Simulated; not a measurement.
# Mg3Zn (Pmm2): test of the smearing width, by script

How much does the smearing width move the energy of Mg3Zn (Pmm2)? The task is a test of the smearing width, for Mg3Zn (Pmm2).

Computed with an electronic-structure code, driven from Python. Level of theory: DFT PBEsol, plane waves, PAW.

### Step 1. Starting point

Symmetry: Pmm2, No. 25, orthorhombic system. The conventional cell has a = 3.171 Å, b = 4.836 Å, c = 5.171 Å, α = 90.00°, β = 90.00°, γ = 90.00°. Around Mg (site symmetry mm2) lie 8 Mg at 3.01 to 3.17 Å and 4 Zn at 3.01 to 3.05 Å. Mg (site symmetry mm2) has 8 Mg at 2.97 to 3.17 Å and 4 Zn at 2.99 Å as nearest neighbours. Around Mg (site symmetry mm2) lie 10 Mg at 2.97 to 3.17 Å and 2 Zn at 2.97 Å. Around Zn (site symmetry mm2) lie 10 Mg at 2.97 to 3.05 Å and 2 Zn at 3.17 Å.

The script reads mg3zn.vasp:

```text
Mg3Zn
1.0
   3.17061955    0.00000000    0.00000000
   0.00000000    4.83557625    0.00000000
   0.00000000    0.00000000    5.17115741
Mg Zn
3 1
Direct
   0.00000000    0.00000000    0.67435064
   0.00000000    0.50000000    0.32010147
   0.50000000    0.50000000    0.83541167
   0.50000000    0.00000000    0.17013621
```

### Step 2. The code

smear_mg3zn.py reads:

```python
"""How the energy of Mg3Zn depends on the smearing."""

import warnings

import dft as az
from ase.io import read
import matplotlib.pyplot as plt

config = {
    "scf_tol": 1e-09,
    "kmesh": (8, 5, 5),
    "ecut": 470,
    "xc": "pbesol",
}


def main() -> None:
    warnings.simplefilter("ignore", az.DeckWarning)

    atoms = read("mg3zn.vasp", format="vasp")
    system = az.Crystal.from_ase(atoms)

    calculation = (
        system.calculation()
        .scf(tolerance=config["scf_tol"])
        .kpoints(*config["kmesh"])
        .basis(config["ecut"])
        .functional(config["xc"])
    )

    rows = []
    for value in [0.3, 0.2, 0.1, 0.05]:
        r = calculation.occupations("methfessel_paxton", width=value).run().report
        rows.append((value, r["free_energy_ev"] / len(r["lattice"]["sites"]), r["n_iterations"], r["n_kpoints"]))

    print("  width (eV)   F/atom (eV)    iterations      k-points")
    for row in rows:
        print(f"{str(row[0]):>12s}  {row[1]:12.5f}  {row[2]:12d}  {row[3]:12d}")

    # differences from the last row
    for row in rows[:-1]:
        shift = 1000 * (row[1] - rows[-1][1])
        print(f"{row[0]}: {shift:+.2f} meV/atom" + ("  (within 5 meV)" if abs(shift) < 5 else ""))
    plt.figure(figsize=(4.5, 3))
    plt.plot([str(row[0]) for row in rows], [1000 * (row[1] - rows[-1][1]) for row in rows], "o-")
    plt.xlabel("width (eV)")
    plt.ylabel("F - F(last) (meV/atom)")
    plt.tight_layout()
    plt.savefig("smear.png", dpi=100)


if __name__ == "__main__":
    main()
```

### Step 3. The input behind the calls

The package turns the script's settings into the engine's input (first run):

```yaml
crystal:
  lattice:
    - [3.17061955, 0.0, 0.0]
    - [0.0, 4.83557625, 0.0]
    - [0.0, 0.0, 5.17115741]
  atoms:
    - { symbol: Mg, position: [0.0, 0.0, 0.67435064] }
    - { symbol: Mg, position: [0.0, 0.5, 0.32010147] }
    - { symbol: Mg, position: [0.5, 0.5, 0.8354116699999999] }
    - { symbol: Zn, position: [0.5, 0.0, 0.17013621] }
basis:
  ecutwfc: 470.0
kpoints:
  mp_grid:
    grid: [8, 5, 5]
hamiltonian:
  xc: pbesol
scf:
  convergence:
    dr2_threshold: 1.0e-09
  occupations:
    method: methfessel_paxton
    width: 0.3
```

### Step 4. The run

On the command line:

```
python smear_mg3zn.py
```

Standard output:

```text
  width (eV)   F/atom (eV)    iterations      k-points
         0.3   -2254.25540             9            45
         0.2   -2254.25414             9            45
         0.1   -2254.25329             9            45
        0.05   -2254.25313             9            45
0.3: -2.27 meV/atom  (within 5 meV)
0.2: -1.00 meV/atom  (within 5 meV)
0.1: -0.15 meV/atom  (within 5 meV)
```

Run time: 22 s. Hardware: 1 thread of Intel Xeon Platinum 8488C (Sapphire Rapids), shared host; peak memory 0.53 GiB.

### Step 5. What changed from run to run

The engine's inputs for the other runs:

Run 2, against run 1:

```diff
@@ -23 +23 @@
-    width: 0.3
+    width: 0.2
```

Run 3, against run 1:

```diff
@@ -23 +23 @@
-    width: 0.3
+    width: 0.1
```

Run 4, against run 1:

```diff
@@ -23 +23 @@
-    width: 0.3
+    width: 0.05
```

### Step 6. The runs side by side

From the records of these 4 runs:

| run | width (eV) | energy from run 4 (meV/atom) | the same at zero width (meV/atom) | SCF cycles | CPU time (s) |
| --- | --- | --- | --- | --- | --- |
| 1 | 0.3 | -2.27 | -1.34 | 9 | 6.5 |
| 2 | 0.2 | -1.00 | -0.45 | 9 | 4.8 |
| 3 | 0.1 | -0.15 | -0.10 | 9 | 4.8 |
| 4 | 0.05 | 0.00 | 0.00 | 9 | 4.8 |

Energies are free energies F = E - TS of the smeared occupations. 

### Step 7. What came out

| quantity | value |
| --- | --- |
| runs compared | 4 |
| last run but one, from the last | -0.15 meV/atom |
| within 5 meV/atom of the last run from | 0.3 |

Going from 0.05 to 0.3 eV changes F by -2.3 meV an atom. This scheme is built to cancel the term in the square of the width, so the shifts stay small and are partly the mesh's error. Caveats:
- For a metal this k-point mesh is coarse: on a finer one energies can move by several to tens of meV an atom and pressures by half a GPa or more, differences at one mesh by less.
- The narrowest width needs the finest mesh, so the last row is no converged reference.
- The structure comes from a database of computed cells and needn't be a stable or known phase.
